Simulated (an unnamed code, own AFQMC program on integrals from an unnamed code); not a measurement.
# ZrB (quartet): AFQMC on the coupled-cluster ladder at distance Zr1–B2 = 2.460 Å, def2-SVP

Aim: compute ZrB (quartet) with auxiliary-field quantum Monte Carlo on the same integrals as coupled cluster, and set the energies side by side.

The runs use the unnamed code, Gaussian basis, and an in-house AFQMC program on its integrals; all values are calculated; def2-SVP, frozen cores.

Plan: PBE (unrestricted); r2SCAN (unrestricted); PBE0 (unrestricted); B3LYP (unrestricted); wB97M-V (unrestricted); B2PLYP (unrestricted); CCSD(T) on UHF; CCSDT(Q) on UHF; Phaseless AFQMC, CISD trial on UHF; Phaseless AFQMC, single-determinant trial on UHF; Free-projection AFQMC, CISD trial on UHF; CCSD(T) on ROHF; CCSDT(Q) on ROHF; Phaseless AFQMC, CISD trial on ROHF; Phaseless AFQMC, single-determinant trial on ROHF; Free-projection AFQMC, CISD trial on ROHF.

3 further runs of the same task are left out: 3 that didn't finish.

**1. The geometry**

The geometry derives from a PBE0/def2-TZVP stationary point (not a proven minimum). One bond is set to the value named and the two fragments are kept rigid. No spin-orbit coupling is included. Elements past krypton take def2 core potentials.

2 atoms, charge 0, spin multiplicity 4.

Atoms are counted from 1 here; the program's logs count them from 0.

Bond lengths: Zr1–B2 2.460 Å.

**2. PBE (unrestricted)**

Input file in.yaml:

```yaml
crystal:
  periodic: [false, false, false]
  atoms:
    - {symbol: Zr, position_ang: [0.000000, 0.000000, 0.000000]}
    - {symbol: B, position_ang: [0.000000, 0.000000, 2.460000]}
basis:
  gaussian: {orbitals: def2-SVP}
magnetization: {spin_polarized: true, initial_magnetization: 3}
hamiltonian: {xc: {name: PBE}}
output: {orbitals: {seedname: orbitals}}
```

Started as:

```sh
> dft run in.yaml --threads 1 --pin off --events-out ev --progress --plain --max-ram 1382MiB
```

Log:

```text
Functional definition: PBE
  name "PBE"
  cite "Perdew, Burke & Ernzerhof, Phys. Rev. Lett. 77, 3865 (1996) doi:10.1103/PhysRevLett.77.3865"
  parent pbe
  parameter kappa = 0.804
  parameter beta = 0.06672455060314922
  exchange = pbe_x(kappa = kappa, mu = beta*pi^2/3)
  correlation = pbe_c(beta = beta)
432 factors; their error is unknown
mean field evaluation 1: about -1940.2263 eV, gradient 2.8e1 eV
mean field evaluation 2: about -1860.6586 eV, gradient 6.6e1 eV
mean field evaluation 4: about -1937.9527 eV, gradient 3.2e1 eV
mean field evaluation 8: about -1943.8172 eV, gradient 1.5e1 eV
mean field evaluation 16: about -1947.5894 eV, gradient 2.5e-5 eV
mean field evaluation 32: about -1880.7900 eV, gradient 6.0e1 eV
mean field evaluation 64: about -1943.1862 eV, gradient 2.2e1 eV
mean field evaluation 96: about -1947.7154 eV, gradient 4.8e-6 eV
mean field evaluation 128: about -1943.8206 eV, gradient 2.0e1 eV
mean field evaluation 160: about -1941.6684 eV, gradient 2.5e1 eV
mean field evaluation 192: about -1947.3398 eV, gradient 3.5e-2 eV
mean field evaluation 224: about -1947.5705 eV, gradient 3.5e-1 eV
mean field evaluation 256: about -1947.7052 eV, gradient 4.5e-1 eV
mean field evaluation 288: about -1946.8960 eV, gradient 1.1e0 eV
mean field evaluation 320: about -1947.3587 eV, gradient 3.3e-4 eV
mean field -1947.71541907 eV, -71.5772214419 hartree, gradient 2.1e-6 eV, S^2 4.514965; 19 other end points of the search recorded, 0 dependent functions left out
reference -1947.71545327 eV, -71.5772226986 hartree; 10, 7 occupied and 35, 38 virtual orbitals, 432 factors
Total energy: -1947.71545327 eV, -71.5772226986 hartree
```

Run time: 20 s. Hardware: 1 thread of Arm Neoverse V2, shared host.

From the report: ⟨S²⟩ of the determinant 4.515 (pure quartet: 3.75). The determinant is far from a pure spin state, so its energy mixes those of several spin states (harmless only where they are near-degenerate, as at dissociation).

**3. r2SCAN (unrestricted)**

Changes to in.yaml since step 2:

```diff
@@ -8,3 +8,2 @@
 magnetization: {spin_polarized: true, initial_magnetization: 3}
-hamiltonian: {xc: {name: PBE}}
-output: {orbitals: {seedname: orbitals}}
+hamiltonian: {xc: {name: r2SCAN}}
```

Same command.

Log (excerpt; [...] marks lines left out):

```text
Functional definition: r2SCAN
  name "r2SCAN"
  cite "Furness, Kaplan, Ning, Perdew & Sun, J. Phys. Chem. Lett. 11, 8208 (2020) doi:10.1021/acs.jpclett.0c02405"
  cite "Furness, Kaplan, Ning, Perdew & Sun, J. Phys. Chem. Lett. 11, 9248 (2020) doi:10.1021/acs.jpclett.0c03077"
  parent r2scan
[...]
432 factors; their error is unknown
[...]
mean field -1948.58128235 eV, -71.6090413306 hartree, gradient 2.8e-6 eV, S^2 4.639241; 19 other end points of the search recorded, 0 dependent functions left out
reference -1948.58130935 eV, -71.6090423228 hartree; 10, 7 occupied and 35, 38 virtual orbitals, 432 factors
Total energy: -1948.58130935 eV, -71.6090423228 hartree
```

It took 52 s on 1 thread of Arm Neoverse V2, shared host.

From the report: ⟨S²⟩ of the determinant 4.639 (pure quartet: 3.75). The determinant is far from a pure spin state, so its energy mixes those of several spin states (harmless only where they are near-degenerate, as at dissociation).

**4. PBE0 (unrestricted)**

Changes to in.yaml since step 3:

```diff
@@ -8,2 +8,3 @@
 magnetization: {spin_polarized: true, initial_magnetization: 3}
-hamiltonian: {xc: {name: r2SCAN}}
+hamiltonian: {xc: {name: PBE0}}
+output: {orbitals: {seedname: orbitals}}
```

The command is unchanged.

Log (excerpt; [...] marks lines left out):

```text
Functional definition: PBE0
  name "PBE0"
  cite "Adamo & Barone, J. Chem. Phys. 110, 6158 (1999) doi:10.1063/1.478522"
  cite "Perdew, Burke & Ernzerhof, Phys. Rev. Lett. 77, 3865 (1996) doi:10.1103/PhysRevLett.77.3865"
  parent pbe
[...]
474 factors; integrals over basis functions are off by at most 1.2e-3 eV
[...]
mean field -1946.95626167 eV, -71.5493229222 hartree, gradient 6.5e-6 eV, S^2 4.541203; 18 other end points of the search recorded, 0 dependent functions left out
reference -1946.95628744 eV, -71.5493238690 hartree; 10, 7 occupied and 35, 38 virtual orbitals, 474 factors
Total energy: -1946.95628744 eV, -71.5493238690 hartree
```

Run time: 17 s. Hardware: 1 thread of Arm Neoverse V2, shared host.

From the report: ⟨S²⟩ of the determinant 4.541 (pure quartet: 3.75). The determinant is far from a pure spin state, so its energy mixes those of several spin states (harmless only where they are near-degenerate, as at dissociation).

**5. B3LYP (unrestricted)**

Changes to in.yaml since step 4:

```diff
@@ -8,3 +8,2 @@
 magnetization: {spin_polarized: true, initial_magnetization: 3}
-hamiltonian: {xc: {name: PBE0}}
-output: {orbitals: {seedname: orbitals}}
+hamiltonian: {xc: {name: B3LYP}}
```

Same command.

Log (excerpt; [...] marks lines left out):

```text
Functional definition: B3LYP
  name "B3LYP"
  cite "Stephens, Devlin, Chabalowski & Frisch, J. Phys. Chem. 98, 11623 (1994) doi:10.1021/j100096a001"
  cite "Becke, Phys. Rev. A 38, 3098 (1988) doi:10.1103/PhysRevA.38.3098"
  cite "Lee, Yang & Parr, Phys. Rev. B 37, 785 (1988) doi:10.1103/PhysRevB.37.785"
  cite "Vosko, Wilk & Nusair, Can. J. Phys. 58, 1200 (1980) doi:10.1139/p80-159"
[...]
476 factors; their error is unknown
[...]
mean field -1948.85201444 eV, -71.6189905514 hartree, gradient 9.0e-6 eV, S^2 4.445187; 15 other end points of the search recorded, 0 dependent functions left out
reference -1948.85219761 eV, -71.6189972826 hartree; 10, 7 occupied and 35, 38 virtual orbitals, 476 factors
Total energy: -1948.85219761 eV, -71.6189972826 hartree
```

Run time: 14 s. Hardware: 1 thread of Arm Neoverse V2, shared host.

From the report: ⟨S²⟩ of the determinant 4.445 (pure quartet: 3.75). The determinant is far from a pure spin state, so its energy mixes those of several spin states (harmless only where they are near-degenerate, as at dissociation).

**6. wB97M-V (unrestricted)**

Changes to in.yaml since step 5:

```diff
@@ -8,2 +8,3 @@
 magnetization: {spin_polarized: true, initial_magnetization: 3}
-hamiltonian: {xc: {name: B3LYP}}
+hamiltonian: {xc: {name: wB97M-V}}
+output: {orbitals: {seedname: orbitals}}
```

Launched as before.

Log (excerpt; [...] marks lines left out):

```text
Functional definition: wB97M-V
  name "wB97M-V"
  cite "Mardirossian & Head-Gordon, J. Chem. Phys. 144, 214110 (2016) doi:10.1063/1.4952647"
  cite "Becke, J. Chem. Phys. 107, 8554 (1997) doi:10.1063/1.475007"
  cite "Vydrov & Van Voorhis, J. Chem. Phys. 133, 244103 (2010) doi:10.1063/1.3521275"
  # Of w^i u^j: cxij and so on, Table III.
[...]
  gx(w, u) = 1 - cx + cx01*u + cx10*w
  gss(w, u) = css00 + css04*u^4 + css10*w + css20*w^2 + css43*w^4*u^3
  gos(w, u) = cos00 + cos10*w + (cos20 + cos21*u)*w^2 + (cos60 + cos61*u)*w^6
[...]
      + integral(e_c_pw_mod_opposite_spin*gos(b97_w_opposite, b97_u_opposite)) + vv10(b, c)
461 factors; their error is unknown
134 factors; integrals over basis functions are off by at most 6.6e-5 eV
[...]
mean field -1945.44554619 eV, -71.4938051523 hartree, gradient 1.1e-5 eV, S^2 4.149347; 11 other end points of the search recorded, 0 dependent functions left out
reference -1945.44558222 eV, -71.4938064761 hartree; 10, 7 occupied and 35, 38 virtual orbitals, 461 factors
Total energy: -1945.44558222 eV, -71.4938064761 hartree
```

Wall time 74 s (1 thread of Arm Neoverse V2, shared host); peak memory 0.26 GiB.

From the report: ⟨S²⟩ of the determinant 4.149 (pure quartet: 3.75).

**7. B2PLYP (unrestricted)**

Changes to in.yaml since step 6:

```diff
@@ -8,3 +8,3 @@
 magnetization: {spin_polarized: true, initial_magnetization: 3}
-hamiltonian: {xc: {name: wB97M-V}}
-output: {orbitals: {seedname: orbitals}}
+hamiltonian: {xc: {name: B2PLYP}}
+correlation: {electrons: outside_noble_gas}
```

The command is unchanged.

Log (excerpt; [...] marks lines left out):

```text
Functional definition: B2PLYP
  name "B2PLYP"
  cite "Grimme, J. Chem. Phys. 124, 034108 (2006) doi:10.1063/1.2148954"
  cite "Becke, Phys. Rev. A 38, 3098 (1988) doi:10.1103/PhysRevA.38.3098"
  cite "Lee, Yang & Parr, Phys. Rev. B 37, 785 (1988) doi:10.1103/PhysRevB.37.785"
[...]
474 factors; integrals over basis functions are off by at most 1.2e-3 eV
[...]
mean field -1941.79281902 eV, -71.3595699044 hartree, gradient 7.2e-8 eV, S^2 4.637170; 28 other end points of the search recorded, 0 dependent functions left out
5 core orbitals not correlated: weight in the atoms' cores, before any rotation towards them, 0.999 or more for the frozen orbitals, at most 0.000 for the correlated occupied ones
reference -1941.79293582 eV, -71.3595741970 hartree; 5, 2 occupied and 35, 38 virtual orbitals, 474 factors
second order -3.46002940 eV of doubles, -0.00000000 eV of singles
Total energy: -1942.72714376 eV, -71.3939057054 hartree
```

It took 74 s on 1 thread of Arm Neoverse V2, shared host.

From the report: ⟨S²⟩ of the determinant 4.637 (pure quartet: 3.75). The determinant is far from a pure spin state, so its energy mixes those of several spin states (harmless only where they are near-degenerate, as at dissociation).

**8. CCSD(T) on UHF**

Changes to in.yaml since step 7:

```diff
@@ -8,3 +8,2 @@
 magnetization: {spin_polarized: true, initial_magnetization: 3}
-hamiltonian: {xc: {name: B2PLYP}}
-correlation: {electrons: outside_noble_gas}
+correlation: {method: ccsd_t, electrons: outside_noble_gas, hamiltonian_folder: ham}
```

The command is unchanged.

Log (excerpt; [...] marks lines left out):

```text
Functional definition: HF
  name "HF"
  cite "Fock, Z. Phys. 61, 126 (1930) doi:10.1007/BF01340294"
  parent pbe
[...]
474 factors; integrals over basis functions are off by at most 1.2e-3 eV
[...]
mean field -1931.32551527 eV, -70.9749035868 hartree, gradient 6.5e-6 eV, S^2 4.711997; 70 other end points of the search recorded, 0 dependent functions left out
determinant -1931.32551527 eV, -70.9749035868 hartree, with singles and doubles -1934.29927139 eV, -71.0841871084 hartree
determinant -1931.24440721 eV, -70.9719229203 hartree, with singles and doubles -1934.31612042 eV, -71.0848062989 hartree
determinant -1931.22612344 eV, -70.9712510044 hartree, with singles and doubles -1934.47279098 eV, -71.0905638358 hartree
determinant -1931.17725989 eV, -70.9694553021 hartree, with singles and doubles -1934.16939780 eV, -71.0794143419 hartree
[...]
determinant -1930.51946887 eV, -70.9452819280 hartree, with singles and doubles -1934.13717006 eV, -71.0782299945 hartree
determinant -1930.50906497 eV, -70.9448995916 hartree, with singles and doubles -1934.13780460 eV, -71.0782533133 hartree
determinant -1930.11762417 eV, -70.9305144076 hartree, with singles and doubles -1934.11714861 eV, -71.0774942197 hartree
determinant -1929.98458080 eV, -70.9256251540 hartree, with singles and doubles -1934.20093106 eV, -71.0805731679 hartree
5 core orbitals not correlated: weight in the atoms' cores, before any rotation towards them, 0.999 or more for the frozen orbitals, at most 0.001 for the correlated occupied ones
reference -1930.65121803 eV, -70.9501236203 hartree; 5, 2 occupied and 35, 38 virtual orbitals, 474 factors
second order -2.78018305 eV of doubles, -0.00000000 eV of singles
cycle   1  -3.89742852 eV  change    2.1e-6 eV  update   4.4e-6
perturbative correction -0.28984330 eV, -0.0106515450 hartree
Total energy: -1934.83848985 eV, -71.1040030215 hartree
```

It took 34 s on 1 thread of Arm Neoverse V2, shared host.

From the report: ⟨S²⟩ of the determinant 4.250 (pure quartet: 3.75); correlation -4.1873 eV; T1 0.100; largest double amplitude 0.11.

This run also writes the integrals to the folder ham.

**9. CCSDT(Q) on UHF**

Changes to in.yaml since step 8:

```diff
@@ -8,2 +8,2 @@
 magnetization: {spin_polarized: true, initial_magnetization: 3}
-correlation: {method: ccsd_t, electrons: outside_noble_gas, hamiltonian_folder: ham}
+correlation: {method: ccsdt_q, electrons: outside_noble_gas}
```

The command is unchanged.

Log (excerpt; [...] marks lines left out):

```text
Functional definition: HF
  name "HF"
  cite "Fock, Z. Phys. 61, 126 (1930) doi:10.1007/BF01340294"
  parent pbe
[...]
805 factors; integrals over basis functions are off by at most 1.6e-7 eV
[...]
mean field -1931.32552850 eV, -70.9749040731 hartree, gradient 5.9e-6 eV, S^2 4.711997; 64 other end points of the search recorded, 0 dependent functions left out
determinant -1931.32552850 eV, -70.9749040731 hartree, with singles and doubles -1934.29929126 eV, -71.0841878388 hartree
determinant -1931.24442125 eV, -70.9719234364 hartree, with singles and doubles -1934.31613923 eV, -71.0848069902 hartree
determinant -1931.22613905 eV, -70.9712515779 hartree, with singles and doubles -1934.47281124 eV, -71.0905645804 hartree
determinant -1931.17727460 eV, -70.9694558426 hartree, with singles and doubles -1934.16942083 eV, -71.0794151885 hartree
[...]
determinant -1930.51948196 eV, -70.9452824091 hartree, with singles and doubles -1934.13718961 eV, -71.0782307128 hartree
determinant -1930.50907806 eV, -70.9449000725 hartree, with singles and doubles -1934.13782205 eV, -71.0782539546 hartree
determinant -1930.11763211 eV, -70.9305146992 hartree, with singles and doubles -1934.11713560 eV, -71.0774937418 hartree
determinant -1929.98458959 eV, -70.9256254770 hartree, with singles and doubles -1934.20154491 eV, -71.0805957267 hartree
5 core orbitals not correlated: weight in the atoms' cores, before any rotation towards them, 0.999 or more for the frozen orbitals, at most 0.001 for the correlated occupied ones
reference -1930.65123434 eV, -70.9501242195 hartree; 5, 2 occupied and 35, 38 virtual orbitals, 805 factors
second order -2.78018674 eV of doubles, -0.00000000 eV of singles
cycle   1  -3.27372625 eV  change   -4.9e-1 eV  update   1.3e-1
[...]
cycle  39  -4.29257222 eV  change   -3.2e-7 eV  update   3.1e-7
perturbative correction -0.05390347 eV, -0.0019809159 hartree
Total energy: -1934.99771003 eV, -71.1098542551 hartree
```

Run time: 62 s. Hardware: 1 thread of Arm Neoverse V2, shared host.

From the report: ⟨S²⟩ of the determinant 4.250 (pure quartet: 3.75); correlation -4.3465 eV; T1 0.116; largest double amplitude 0.16.

**10. Phaseless AFQMC, CISD trial on UHF**

It reads the integrals that the CCSD(T) run on this determinant wrote.

Started as:

```sh
> afqmc ham --method phaseless --trial cisd --walkers 60 --populations 1 --least-time 40 --time-step 0.005 --steps-per-block 50 --equilibration-blocks 40 --max-blocks 300 --target-error 0.00032 --factor-cut 1e-05 --start spin_pure --seed 2803 --release-times 0.24,0.6,1.2,2,3,4.2 --release-step 0.04 --release-every 4 --taylor-order 6
```

Log:

```text
orbitals 40  electrons 5 2  factors 320 of 474
reference energy -70.95012362 Eh
CCSD correlation -0.14322748 Eh in 21 cycles, weight of the determinant in the CISD state 0.7118
energy of the start -71.075338 Eh
 block  time / (1/Eh)  mean weight  energy / Eh
     1     0.250  0.9999  -71.080870
     2     0.500  1.0013  -71.083197
     3     0.750  0.9989  -71.085033
     4     1.000  0.9993  -71.087225
     5     1.250  1.0016  -71.091443
     6     1.500  0.9997  -71.092651
     7     1.750  1.0011  -71.095683
     8     2.000  0.9998  -71.095797
     9     2.250  1.0003  -71.093931
    10     2.500  1.0003  -71.089174
    17     4.250  1.0003  -71.095860
    25     6.250  0.9994  -71.105019
    33     8.250  1.0014  -71.103531
    41    10.250  0.9998  -71.098950
    49    12.250  0.9995  -71.114443
    57    14.250  1.0011  -71.105010
    65    16.250  1.0025  -71.111822
    73    18.250  0.9994  -71.098895
    81    20.250  1.0012  -71.103304
    89    22.250  0.9996  -71.106034
    97    24.250  1.0012  -71.096607
   105    26.250  1.0011  -71.099230
   113    28.250  0.9931  -71.109133
   121    30.250  0.9992  -71.109188
   129    32.250  1.0007  -71.109484
   137    34.250  0.9999  -71.110019
   145    36.250  1.0003  -71.102233
   153    38.250  0.9997  -71.102932
   161    40.250  1.0004  -71.094972
   169    42.250  1.0001  -71.108495
   177    44.250  0.9996  -71.101702
   185    46.250  0.9990  -71.100256
   193    48.250  1.0007  -71.095635
   201    50.250  0.9980  -71.096609
   209    52.250  0.9983  -71.097314
   217    54.250  1.0011  -71.101194
   225    56.250  1.0014  -71.100327
   233    58.250  1.0040  -71.107484
   241    60.250  1.0010  -71.102054
   249    62.250  0.9989  -71.089599
   257    64.250  0.9993  -71.100409
   265    66.250  1.0013  -71.096177
   273    68.250  1.0036  -71.093892
   281    70.250  1.0030  -71.103355
   289    72.250  0.9971  -71.107450
   297    74.250  1.0000  -71.112366
   305    76.250  1.0004  -71.097580
   313    78.250  1.0010  -71.092282
   321    80.250  0.9982  -71.108177
   329    82.250  1.0022  -71.107503
   337    84.250  0.9999  -71.096524
blocks merged  error / Eh  count
     1  0.000424  300
     2  0.000512  150
     4  0.000611  75
     8  0.000743  37
    16  0.000823  18
    32  0.000996  9
released: time / (1/Eh)  energy / Eh  error  mean overlap
  0.24  -71.102888  0.000920  1.0023
  0.60  -71.103936  0.000940  1.0133
  1.20  -71.107031  0.001026  1.0057
  2.00  -71.107294  0.001348  1.0205
  3.00  -71.110231  0.001876  1.0001
  4.20  -71.106232  0.002586  1.0583
energy -71.102835 +/- 0.000823 Eh
```

Energy -1934.8067 ± 0.0224 eV. Caveats: constraint bias not in the error; error above the target. The error still grows with block length (0.0202 to 0.0271 eV), so the bar may be too small.

**11. Phaseless AFQMC, single-determinant trial on UHF**

It reads the integrals that the CCSD(T) run on this determinant wrote.

Started as:

```sh
> afqmc ham --method phaseless --trial hf --walkers 120 --populations 1 --least-time 40 --time-step 0.005 --steps-per-block 20 --equilibration-blocks 160 --max-blocks 600 --target-error 0.0009600000000000001 --factor-cut 1e-05 --start spin_pure --seed 8906 --taylor-order 6
```

Log:

```text
orbitals 40  electrons 5 2  factors 320 of 474
reference energy -70.95012362 Eh
CCSD correlation -0.14322748 Eh in 21 cycles, weight of the determinant in the CISD state 0.7118
energy of the start -70.952436 Eh
 block  time / (1/Eh)  mean weight  energy / Eh
     1     0.100  1.0011  -70.967309
     2     0.200  1.0004  -70.979394
     3     0.300  1.0002  -70.990493
     4     0.400  1.0007  -71.000106
     5     0.500  1.0009  -71.009277
     6     0.600  1.0002  -71.016907
     7     0.700  0.9999  -71.023627
     8     0.800  0.9994  -71.027654
     9     0.900  1.0001  -71.036011
    10     1.000  1.0003  -71.042212
    20     2.000  0.9995  -71.094444
    39     3.900  0.9993  -71.094488
    58     5.800  1.0004  -71.120798
    77     7.700  0.9997  -71.097631
    96     9.600  0.9996  -71.091017
   115    11.500  1.0016  -71.107043
   134    13.400  0.9989  -71.096220
   153    15.300  0.9995  -71.105453
   172    17.200  1.0003  -71.097735
   191    19.100  0.9989  -71.103142
   210    21.000  1.0014  -71.092765
   229    22.900  0.9997  -71.096712
   248    24.800  1.0011  -71.099114
   267    26.700  0.9998  -71.090757
   286    28.600  1.0007  -71.080159
   305    30.500  1.0002  -71.089079
   324    32.400  0.9991  -71.083133
   343    34.300  1.0003  -71.108405
   362    36.200  0.9986  -71.079197
   381    38.100  1.0005  -71.085210
   400    40.000  1.0004  -71.094682
   419    41.900  1.0000  -71.079130
   438    43.800  0.9924  -71.090341
   457    45.700  0.9994  -71.066458
   476    47.600  1.0008  -71.104344
   495    49.500  1.0006  -71.102619
   514    51.400  1.0019  -71.098014
   533    53.300  0.9980  -71.096635
   552    55.200  1.0004  -71.096701
   571    57.100  1.0012  -71.093080
   590    59.000  1.0008  -71.071379
   609    60.900  0.9953  -71.076282
   628    62.800  1.0005  -71.056377
   647    64.700  0.9988  -71.079999
   666    66.600  0.9993  -71.062833
   685    68.500  1.0010  -71.076667
   704    70.400  1.0010  -71.085563
   723    72.300  1.0010  -71.092910
   742    74.200  1.0000  -71.060650
blocks merged  error / Eh  count
     1  0.000618  600
     2  0.000835  300
     4  0.001106  150
     8  0.001417  75
    16  0.001701  37
    32  0.001997  18
    64  0.002177  9
energy -71.088696 +/- 0.001997 Eh
```

Energy -1934.4220 ± 0.0543 eV. Caveats: constraint bias not in the error; error above the target.

(Part 1 of 2 ends here.)
